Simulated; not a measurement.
The system is BaTiO3.

```
Ba Ti O
1.0
    -3.99980    0.00000    0.00000
     0.00000    0.00000   -4.01800
     0.00000   -7.99960    0.00000
Ba Ti O
2 2 6
Direct
  0.00144 0.02304 0.50759
  0.99856 0.97696 0.99241
  0.48033 0.56319 0.23580
  0.51967 0.47281 0.76420
  0.49380 0.96597 0.25815
  0.50620 0.00203 0.74185
  0.50761 0.49933 0.50744
  0.49239 0.47067 0.99256
  0.01522 0.48841 0.27113
  0.98478 0.48159 0.72887
```

Program: an electronic-structure code. Alike in all runs: task band structure; potentials or basis built-in PAW; cell as given; k mesh 7 × 7 × 4; smearing fermi-dirac 0.05 eV.

Problem. Order these runs on this cell by their band gap on the k mesh, lowest first.
A. level r2SCAN+U; spin off; U Ti d U = 5 eV; cutoff (eV) 500; hubbard projectors ortho-atomic (the default); double counting fll (the default)
B. level r2SCAN; spin SOC, no magnetisation; cutoff (eV) 500
C. level LDA; spin off; cutoff (eV) 420

Solution. C (1.32 eV), B (1.68 eV), A (2.28 eV).

Caveats: the k mesh misses the band edges, so the gap on the mesh is wider than the one along the path; forces of over 1 eV/Å show positions far from the minimum, so gaps and moduli don't describe the material at rest; spin-orbit coupling is left out, which moves the levels of the heavy elements (some runs).

Not every run made on this cell is shown here.

Wall-clock times with 10 atoms in the input: LDA band structure, 64 s on 4 threads of Arm Neoverse V1; r2SCAN+U band structure, 82 s on 4 threads of Arm Neoverse V2; r2SCAN band structure with spin-orbit coupling, 8.3 min on 4 threads of Arm Neoverse V1. This isn't a like-for-like benchmark. The hosts were shared, and the program was a development build.
